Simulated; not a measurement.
**GaN: Cu on a Ga site**

Aim: put Cu on a Ga site into a supercell of GaN, relax it, and see where its spin, its levels and any extra charge sit.

The COD entry's cell or inner coordinates are ideal or old and differ from later refinements, so a difference from it is no clean test against experiment.

Program: an electronic-structure code. Level of theory: DFT PBE, scalar-relativistic, plane waves, PAW. These are calculated values, not measurements.

**1. The system as given**

Symmetry: P6_3mc, No. 186, hexagonal system. Conventional cell: a = 3.180 Å, b = 3.180 Å, c = 5.166 Å, α = 90.00°, β = 90.00°, γ = 120.00°. Ga (site symmetry 3m) is surrounded by 4 N at 1.94 to 1.95 Å. N (site symmetry 3m) has 4 Ga at 1.94 to 1.95 Å as nearest neighbours.

Coordinates:

```cif
data_structure
_symmetry_space_group_name_H-M 'P6_3mc'
_symmetry_Int_Tables_number 186
_cell_length_a 3.1800
_cell_length_b 3.1800
_cell_length_c 5.1660
_cell_angle_alpha 90.000
_cell_angle_beta 90.000
_cell_angle_gamma 120.000
_cell_volume 45.24
loop_
_atom_site_label
_atom_site_type_symbol
_atom_site_symmetry_multiplicity
_atom_site_Wyckoff_symbol
_atom_site_fract_x
_atom_site_fract_y
_atom_site_fract_z
_atom_site_occupancy
Ga1 Ga 2 b 0.66667 0.33333 0.00000 1
N1 N 2 b 0.66667 0.33333 0.62500 1
```

The runs take a perfect supercell of 48 atoms; the defect goes to fractional position (0.833, 0.167, 0.000).

**2. The perfect supercell**

input.yaml

```yaml
crystal:
  lattice:
    - [-4.77, 2.753961, 5.166]
    - [4.77, -2.753961, 5.166]
    - [4.77, 8.261882, -5.166]
  atoms:
    - { symbol: Ga, position: [0.833333, 0.166667, 0.0] }
    - { symbol: Ga, position: [0.333333, 0.666667, 0.0] }
    - { symbol: Ga, position: [0.166666, 0.0, 0.166667] }
    - { symbol: Ga, position: [0.666666, 0.5, 0.166667] }
    - { symbol: Ga, position: [0.5, 0.833334, 0.333333] }
    - { symbol: Ga, position: [0.0, 0.333334, 0.333333] }
    - { symbol: Ga, position: [0.833333, 0.666667, 0.5] }
    - { symbol: Ga, position: [0.333333, 0.166667, 0.5] }
    - { symbol: Ga, position: [0.166666, 0.5, 0.666667] }
    - { symbol: Ga, position: [0.666666, 0.0, 0.666667] }
    - { symbol: Ga, position: [0.5, 0.333334, 0.833333] }
    - { symbol: Ga, position: [0.0, 0.833334, 0.833333] }
    - { symbol: Ga, position: [0.416667, 0.083333, 0.0] }
    - { symbol: Ga, position: [0.916667, 0.583333, 0.0] }
    - { symbol: Ga, position: [0.75, 0.916666, 0.166667] }
    - { symbol: Ga, position: [0.25, 0.416666, 0.166667] }
    - { symbol: Ga, position: [0.083334, 0.75, 0.333333] }
    - { symbol: Ga, position: [0.583334, 0.25, 0.333333] }
    - { symbol: Ga, position: [0.416667, 0.583333, 0.5] }
    - { symbol: Ga, position: [0.916667, 0.083333, 0.5] }
    - { symbol: Ga, position: [0.75, 0.416666, 0.666667] }
    - { symbol: Ga, position: [0.25, 0.916666, 0.666667] }
    - { symbol: Ga, position: [0.083334, 0.25, 0.833333] }
    - { symbol: Ga, position: [0.583334, 0.75, 0.833333] }
    - { symbol: "N", position: [0.020833, 0.354167, 0.0] }
    - { symbol: "N", position: [0.520833, 0.854167, 0.0] }
    - { symbol: "N", position: [0.354166, 0.1875, 0.166667] }
    - { symbol: "N", position: [0.854166, 0.6875, 0.166667] }
    - { symbol: "N", position: [0.6875, 0.020834, 0.333333] }
    - { symbol: "N", position: [0.1875, 0.520834, 0.333333] }
    - { symbol: "N", position: [0.020833, 0.854167, 0.5] }
    - { symbol: "N", position: [0.520833, 0.354167, 0.5] }
    - { symbol: "N", position: [0.354166, 0.6875, 0.666667] }
    - { symbol: "N", position: [0.854166, 0.1875, 0.666667] }
    - { symbol: "N", position: [0.6875, 0.520834, 0.833333] }
    - { symbol: "N", position: [0.1875, 0.020834, 0.833333] }
    - { symbol: "N", position: [0.604167, 0.270833, 0.0] }
    - { symbol: "N", position: [0.104167, 0.770833, 0.0] }
    - { symbol: "N", position: [0.9375, 0.104166, 0.166667] }
    - { symbol: "N", position: [0.4375, 0.604166, 0.166667] }
    - { symbol: "N", position: [0.270834, 0.9375, 0.333333] }
    - { symbol: "N", position: [0.770834, 0.4375, 0.333333] }
    - { symbol: "N", position: [0.604167, 0.770833, 0.5] }
    - { symbol: "N", position: [0.104167, 0.270833, 0.5] }
    - { symbol: "N", position: [0.9375, 0.604166, 0.666667] }
    - { symbol: "N", position: [0.4375, 0.104166, 0.666667] }
    - { symbol: "N", position: [0.270834, 0.4375, 0.833333] }
    - { symbol: "N", position: [0.770834, 0.9375, 0.833333] }
basis:
  ecutwfc: 420
  fft_grid_basis: typed
kpoints:
  mp_grid: { grid: [2, 2, 2] }
hamiltonian:
  xc: pbe
  pseudopotentials: { kind: paw }
scf:
  occupations: { method: gaussian, width: 0.05 }
output:
  forces: true
  stress: false
  eigenvalues: true
  bader: false
  write_density: true
  volumetric_format: npy
```

Run with:

```bash
dft run input.yaml --threads 8 --pin off --max-ram 16384MiB --backend cpu --events-out ev --progress --plain --runs-dir out
```

Output, shortened:

```text
Warning: the atoms were moved onto the symmetric positions of the space group found under crystal.symmetry.tolerance 1.0e-5 (fractional; no operation is sought that the atoms, as they stand in a round, miss by more than twice it, and no atom is moved by as much as it), and the run uses [...]
Warning: RAYON_NUM_THREADS=8 ignored (pool sized by the plan → 8); use --threads N
[...]
Pseudopotentials: kind: paw
Pseudopotential: Ga, paw, valence charge 13, recommended cutoff 420 eV (normal), Ga.paw
Pseudopotential: N, paw, valence charge 5, recommended cutoff 420 eV (normal), N.paw
Functional definition: PBE
[...]
Crystal: 48 atoms, lattice volume = 542.901 Å³
Basis set: ecut = 420 eV, 10589 PW (Γ), exchange–correlation on 108×108×150 points (8 copies of the dense FFT grid, shifted against one another)
[...]
SCF iter   1: F=—  HF=-100029.517958 eV  |F-HF|=—  |Δ(HF+E_count)|=         —  Δρ=8.18e-4  dr2=1.87e-3  ethr=1.77e-3  ⟨swp⟩=5.8  Hψ=4628  notcnv=0  defer=34
[...]
SCF iter   6: F=-100029.524318 eV  HF=-100029.524318 eV  |F-HF|=4.66e-8  |Δ(HF+E_count)|=   2.52e-6  Δρ=3.87e-6  dr2=5.75e-8  ethr=2.31e-11  ⟨swp⟩=7.4  Hψ=5618  notcnv=0
[...]
SCF converged after 6 iterations
Free energy (F): -100029.524318 eV
[...]
E sigma→0 (E₀):  -100029.524318 eV
Fermi energy:    10.835394 eV
[...]
--- Forces (eV/Å), atoms counted from 1 ---
  atom   1  Ga     0.00134698    -0.00077768    -0.13712258
  atom   2  Ga     0.00134698    -0.00077768    -0.13712258
  atom   3  Ga     0.00134698    -0.00077768    -0.13712258
  atom   4  Ga     0.00134698    -0.00077768    -0.13712258
  atom   5  Ga     0.00134698    -0.00077768    -0.13712258
  atom   6  Ga     0.00134698    -0.00077768    -0.13712258
  atom   7  Ga     0.00134698    -0.00077768    -0.13712258
  atom   8  Ga     0.00134698    -0.00077768    -0.13712258
[...]
--- Band table (eV; the first three rows and the last of 5) ---
[...]
```

It took 4.6 s on 8 threads of Intel Xeon 6975P-C (Granite Rapids), shared host; peak memory 3.4 GiB.

**3. Relaxing the defect cell**


input.yaml

```yaml
crystal:
  lattice:
    - [-4.77, 2.753961, 5.166]
    - [4.77, -2.753961, 5.166]
    - [4.77, 8.261882, -5.166]
  atoms:
    - { symbol: Cu, position: [0.8410503465, 0.1680452119, -0.0001994666], spin: 0.5 }
    - { symbol: Ga, position: [0.333333, 0.666667, 0.0] }
    - { symbol: Ga, position: [0.1621823427, 0.0024531882, 0.1624899977] }
    - { symbol: Ga, position: [0.6658778759, 0.4996229301, 0.1650809158] }
    - { symbol: Ga, position: [0.5, 0.833334, 0.333333] }
    - { symbol: Ga, position: [0.001801998, 0.3348667897, 0.3332069582] }
    - { symbol: Ga, position: [0.833333, 0.666667, 0.5] }
    - { symbol: Ga, position: [0.333333, 0.166667, 0.5] }
    - { symbol: Ga, position: [0.166666, 0.5, 0.666667] }
    - { symbol: Ga, position: [0.6721891847, -0.0031442979, 0.6689257873] }
    - { symbol: Ga, position: [0.507664009, 0.3371935586, 0.8367158134] }
    - { symbol: Ga, position: [-0.0050794027, 0.8328071848, 0.8325626671] }
    - { symbol: Ga, position: [0.4165807465, 0.0821274414, 0.0042797179] }
    - { symbol: Ga, position: [0.9196133626, 0.5963448397, 0.0098229857] }
    - { symbol: Ga, position: [0.7502032197, 0.9106182797, 0.1664991682] }
    - { symbol: Ga, position: [0.2454826112, 0.4144938443, 0.1610258211] }
    - { symbol: Ga, position: [0.083334, 0.75, 0.333333] }
    - { symbol: Ga, position: [0.583334, 0.25, 0.333333] }
    - { symbol: Ga, position: [0.416667, 0.583333, 0.5] }
    - { symbol: Ga, position: [0.916667, 0.083333, 0.5] }
    - { symbol: Ga, position: [0.75, 0.416666, 0.666667] }
    - { symbol: Ga, position: [0.25, 0.916666, 0.666667] }
    - { symbol: Ga, position: [0.0822197044, 0.2509039698, 0.8299465325] }
    - { symbol: Ga, position: [0.5912033003, 0.7555601444, 0.8339951106] }
    - { symbol: "N", position: [0.0261109274, 0.3512669958, -0.0001846847], spin: 0.5 }
    - { symbol: "N", position: [0.520833, 0.854167, 0.0] }
    - { symbol: "N", position: [0.354166, 0.1875, 0.166667] }
    - { symbol: "N", position: [0.854166, 0.6875, 0.166667] }
    - { symbol: "N", position: [0.6875, 0.020834, 0.333333] }
    - { symbol: "N", position: [0.1875, 0.520834, 0.333333] }
    - { symbol: "N", position: [0.020833, 0.854167, 0.5] }
    - { symbol: "N", position: [0.520833, 0.354167, 0.5] }
    - { symbol: "N", position: [0.354166, 0.6875, 0.666667] }
    - { symbol: "N", position: [0.854166, 0.1875, 0.666667] }
    - { symbol: "N", position: [0.6875, 0.520834, 0.833333] }
    - { symbol: "N", position: [0.1875, 0.020834, 0.833333] }
    - { symbol: "N", position: [0.6019824483, 0.2730662765, -0.0055444864], spin: 0.5 }
    - { symbol: "N", position: [0.104167, 0.770833, 0.0] }
    - { symbol: "N", position: [0.9378909936, 0.1004307651, 0.1649192933], spin: 0.5 }
    - { symbol: "N", position: [0.4375, 0.604166, 0.166667] }
    - { symbol: "N", position: [0.270834, 0.9375, 0.333333] }
    - { symbol: "N", position: [0.770834, 0.4375, 0.333333] }
    - { symbol: "N", position: [0.604167, 0.770833, 0.5] }
    - { symbol: "N", position: [0.104167, 0.270833, 0.5] }
    - { symbol: "N", position: [0.9375, 0.604166, 0.666667] }
    - { symbol: "N", position: [0.4375, 0.104166, 0.666667] }
    - { symbol: "N", position: [0.270834, 0.4375, 0.833333] }
    - { symbol: "N", position: [0.7672480502, 0.9325126761, 0.8359497261], spin: 0.5 }
magnetization:
  spin_polarized: true
basis:
  ecutwfc: 420
  fft_grid_basis: typed
kpoints:
  mp_grid: { grid: [2, 2, 2] }
hamiltonian:
  xc: pbe
  pseudopotentials: { kind: paw }
scf:
  occupations: { method: gaussian, width: 0.05 }
output:
  forces: true
  stress: false
  eigenvalues: false
  bader: false
  write_density: false
  volumetric_format: npy
  populations: true
relax:
  adjacent_minimum: "off"
  max_steps: 25
  f_tol: 0.05
```

Run with:

```bash
dft run input.yaml --threads 8 --pin off --max-ram 16384MiB --backend cpu --events-out ev --progress --plain --runs-dir out
```

Output:

```text
settings of this run that can trade accuracy for cost: output.eigenvalues: false. Do not mix this run's numbers with those of runs without the same settings; the input reference describes each key
Warning: RAYON_NUM_THREADS=8 ignored (pool sized by the plan → 8); use --threads N
Engine: dft, x86_64-unknown-linux-gnu
Pseudopotentials: kind: paw
Pseudopotential: Cu, paw, valence charge 19, recommended cutoff 420 eV (normal), Cu.paw
Pseudopotential: Ga, paw, valence charge 13, recommended cutoff 420 eV (normal), Ga.paw
Pseudopotential: N, paw, valence charge 5, recommended cutoff 420 eV (normal), N.paw
Functional definition: PBE
  parameter kappa = 0.804
  parameter beta = 0.06672455060314922
  exchange = pbe_x(kappa = kappa, mu = beta*pi^2/3)
  correlation = pbe_c(beta = beta)
Crystal: 48 atoms, lattice volume = 542.901 Å³
Basis set: ecut = 420 eV, 10589 PW (Γ), exchange–correlation on 108×108×150 points (8 copies of the dense FFT grid, shifted against one another)
Bands: 269, of which v1, the nominal top of the filled ones, is band 219 counted from 1 (218 counted from 0)
Symmetry: 1 space group operations
Space group: P1 (ITA 1), of the structure as read, at distance tolerance 8.2e-5 Å
Magnetic group: BNS 1.1 (UNI 1), of the structure as read, at distance tolerance 8.2e-5 Å
k-points: 8
Non-local potential: Cu, projectors of the file, l = 0: 3, l = 1: 2, l = 2: 3, l = 3: 1
Non-local potential: Ga, projectors of the file, l = 0: 2, l = 1: 2, l = 2: 3, l = 3: 1
Non-local potential: N, projectors of the file, l = 0: 2, l = 1: 2, l = 2: 1
PAW form: soft (Blöchl's): semilocal exchange-correlation on the pseudo side does not see the compensation charge
PAW one-centre angular grid: Cu, 590 points (default); XC on 64 Gauss nodes
PAW one-centre angular grid: Ga, 590 points (default); XC on 64 Gauss nodes
PAW one-centre angular grid: N, 110 points (default); XC on 64 Gauss nodes
Initial density: superposition of atomic densities (chi_scale 0.1, normalization cell, long waves kept (reshape's long-wave potential 0.02 eV rms))
Starting moments: Σ|m| = 2.5 μB on 5 of 48 sites
Initial wavefunctions: pseudopotential atomic-orbital guess
Functional: x = pbe(κ = 0.804, μ = 0.2195149727645171), c = pbe(β = 0.06672455060314922)
SCF iter   1: F=—  HF=-102884.948427 eV  |F-HF|=—  |Δ(HF+E_count)|=         —  Δρ=8.15e-2 (↑5.28e-2 ↓8.15e-2)  dr2=8.37e1  dr2_m=3.29e0  M=2.135 μB ∫|m|=2.322 μB  β_m=0.30  ethr=3.10e-3  ⟨swp⟩=5.9  Hψ=14381  notcnv=0  defer=27
preconditioner: auto → Kerker (q_TF=auto, 2.632 Å⁻¹)  [metal: Δε(μ)=0.026 eV  Ē_g=16.701 eV  σ=0.050 eV  W_gap=0.27  n_scr=166 (ndim 8)  ℏωp=33.0 eV  f_vac=0.000  D(μ)=17.31/eV (n_scr^D=116)]
spin=Collinear: Kerker preconditioning applied to the charge; magnetization (m = ρ↑ − ρ↓) channel mixes plain (no charge-response kernel on spin).
SCF iter   2: F=—  HF=-102873.158264 eV  |F-HF|=—  |Δ(HF+E_count)|=    1.18e1  Δρ=3.62e-2 (↑3.35e-2 ↓3.62e-2)  dr2=2.24e1  dr2_m=1.62e-1  M=2.000 μB ∫|m|=2.085 μB  β_m=0.30  ethr=3.10e-3  ⟨swp⟩=2.1  Hψ=8607  notcnv=0  defer=658
SCF iter   3: F=—  HF=-102869.102074 eV  |F-HF|=—  |Δ(HF+E_count)|=    4.06e0  Δρ=3.53e-2 (↑2.09e-2 ↓3.53e-2)  dr2=1.38e1  dr2_m=6.56e-1  M=2.000 μB ∫|m|=2.118 μB  β_m=0.30  ethr=3.10e-3  ⟨swp⟩=2.4  Hψ=8608  notcnv=0  defer=662
SCF iter   4: F=—  HF=-102867.077625 eV  |F-HF|=—  |Δ(HF+E_count)|=    2.02e0  Δρ=1.34e-2 (↑1.19e-2 ↓1.34e-2)  dr2=1.81e0  dr2_m=8.48e-2  M=2.000 μB ∫|m|=2.067 μB  β_m=0.30  ethr=3.10e-3  ⟨swp⟩=2.0  Hψ=5819  notcnv=0  defer=670
SCF iter   5: F=—  HF=-102866.950281 eV  |F-HF|=—  |Δ(HF+E_count)|=   1.27e-1  Δρ=3.88e-3 (↑3.88e-3 ↓3.58e-3)  dr2=1.69e-1  dr2_m=2.65e-2  M=2.000 μB ∫|m|=2.063 μB  β_m=0.30  ethr=4.13e-4  ⟨swp⟩=2.1  Hψ=7071  notcnv=0  defer=670
SCF iter   6: F=—  HF=-102866.991272 eV  |F-HF|=—  |Δ(HF+E_count)|=   4.10e-2  Δρ=5.90e-3 (↑2.97e-3 ↓5.90e-3)  dr2=1.74e-1  dr2_m=4.91e-2  M=2.000 μB ∫|m|=2.069 μB  β_m=0.30  ethr=3.85e-5  ⟨swp⟩=2.0  Hψ=7205  notcnv=0  defer=670
[... 115 lines left out ...]
    - { symbol: Ga, position: [0.4168022142755163, 0.5834865498764022, 0.5003175522654936] }
    - { symbol: Ga, position: [0.9165763373897384, 0.08309916487989635, 0.4997577459522252] }
    - { symbol: Ga, position: [0.7500053992398001, 0.41670926435992134, 0.6670431183352571] }
    - { symbol: Ga, position: [0.2496154532819092, 0.916272352426182, 0.6664825594107209] }
    - { symbol: Ga, position: [0.08312217594253246, 0.24865600108837765, 0.8332870514162952] }
    - { symbol: Ga, position: [0.5832174226392874, 0.7506259288464914, 0.8341253199599139] }
    - { symbol: N, position: [0.026168035148897595, 0.3572347746603815, 9.296938789737919e-5] }
    - { symbol: N, position: [0.5200620760495032, 0.8534499724212847, -4.108047234770151e-5] }
    - { symbol: N, position: [0.355423051444385, 0.18770609407536834, 0.16708665410232781] }
    - { symbol: N, position: [0.8546828857200327, 0.6881030519383844, 0.1665095193857512] }
    - { symbol: N, position: [0.6884509345365974, 0.021751256756695148, 0.3332957318694691] }
    - { symbol: N, position: [0.18888423821668482, 0.5219243813760573, 0.3335217802276419] }
    - { symbol: N, position: [0.021709415331155363, 0.8549732166908615, 0.4997755745476362] }
    - { symbol: N, position: [0.521939318862944, 0.35524927583886745, 0.5002346345389239] }
    - { symbol: N, position: [0.3549909446548957, 0.688473304119964, 0.6668015770476476] }
    - { symbol: N, position: [0.8552015050404222, 0.18840770483113087, 0.6665071936908206] }
    - { symbol: N, position: [0.6881935261295098, 0.521634663038769, 0.8335118846605962] }
    - { symbol: N, position: [0.18797880133658196, 0.020507768321513686, 0.8329618973447754] }
    - { symbol: N, position: [0.600677407600182, 0.2713965809337143, -0.00047510201978846756] }
    - { symbol: N, position: [0.10475526052266027, 0.7709730784036156, -3.6322666333660214e-5] }
    - { symbol: N, position: [0.9396422689406974, 0.10378006268069034, 0.1684917169972599] }
    - { symbol: N, position: [0.4393799374703897, 0.6046394330609912, 0.16734594069182837] }
    - { symbol: N, position: [0.27187571909054414, 0.938095467961974, 0.3331645243614266] }
    - { symbol: N, position: [0.7719595935179298, 0.4385356883740377, 0.33362786882364487] }
    - { symbol: N, position: [0.6052604494874542, 0.7721787043140353, 0.5003028849928298] }
    - { symbol: N, position: [0.10488511876339648, 0.27179619144903555, 0.4996318301878361] }
    - { symbol: N, position: [0.9383341884454661, 0.6051552749576415, 0.6668400862627052] }
    - { symbol: N, position: [0.4380069933587965, 0.1048522430849351, 0.6662087834804076] }
    - { symbol: N, position: [0.2714787372398134, 0.43739175593965296, 0.8324677232199142] }
    - { symbol: N, position: [0.7706064664519747, 0.9362333330840434, 0.8319081519247415] }
--- Löwdin populations: 48 sites ---
  site symbol       q [e]    m [muB]
     0     Cu     17.8156     0.5965
     1     Ga     12.2209    -0.0035
     2     Ga     12.2385    -0.0045
     3     Ga     12.2409    -0.0036
     4     Ga     12.2251    -0.0001
     5     Ga     12.2394    -0.0039
     6     Ga     12.2234    -0.0015
     7     Ga     12.2234    -0.0015
     8     Ga     12.2250    -0.0001
     9     Ga     12.2385    -0.0039
    10     Ga     12.2400    -0.0038
    11     Ga     12.2385    -0.0044
    12     Ga     12.2363    -0.0041
    13     Ga     12.2392    -0.0022
    14     Ga     12.2371    -0.0041
    15     Ga     12.2369    -0.0038
    16     Ga     12.2235    -0.0013
    17     Ga     12.2236    -0.0010
    18     Ga     12.2236    -0.0013
    19     Ga     12.2234    -0.0013
    20     Ga     12.2237    -0.0014
    21     Ga     12.2236    -0.0010
    22     Ga     12.2368    -0.0036
    23     Ga     12.2370    -0.0041
    24      N      5.7973     0.2324
    25      N      5.7369     0.0162
    26      N      5.7371     0.0175
    27      N      5.7365     0.0183
    28      N      5.7372     0.0137
    29      N      5.7380     0.0077
    30      N      5.7385     0.0027
    31      N      5.7384     0.0027
    32      N      5.7372     0.0135
    33      N      5.7380     0.0077
    34      N      5.7364     0.0185
    35      N      5.7372     0.0171
    36      N      5.7915     0.2499
    37      N      5.7370     0.0263
    38      N      5.7768     0.2835
    39      N      5.7336     0.0434
    40      N      5.7353     0.0267
    41      N      5.7382     0.0106
    42      N      5.7347     0.0280
    43      N      5.7346     0.0281
    44      N      5.7352     0.0272
    45      N      5.7382     0.0109
    46      N      5.7337     0.0433
    47      N      5.7751     0.2869
  spilling = 0.002269 (of n_electrons = 438.000000)
settings of this run that can trade accuracy for cost: output.eigenvalues: false. Do not mix this run's numbers with those of runs without the same settings; the input reference describes each key
```

It took 59 s on 8 threads of Intel Xeon 6975P-C (Granite Rapids), shared host; peak memory 5.7 GiB.

```tsv
step	energy from step 1 (eV)	largest force component (eV/Å)
1	0.000	2.308
2	-0.397	1.241
3	-0.584	0.078
4	-0.586	0.037
```

(Continued in part 2 of 4.)
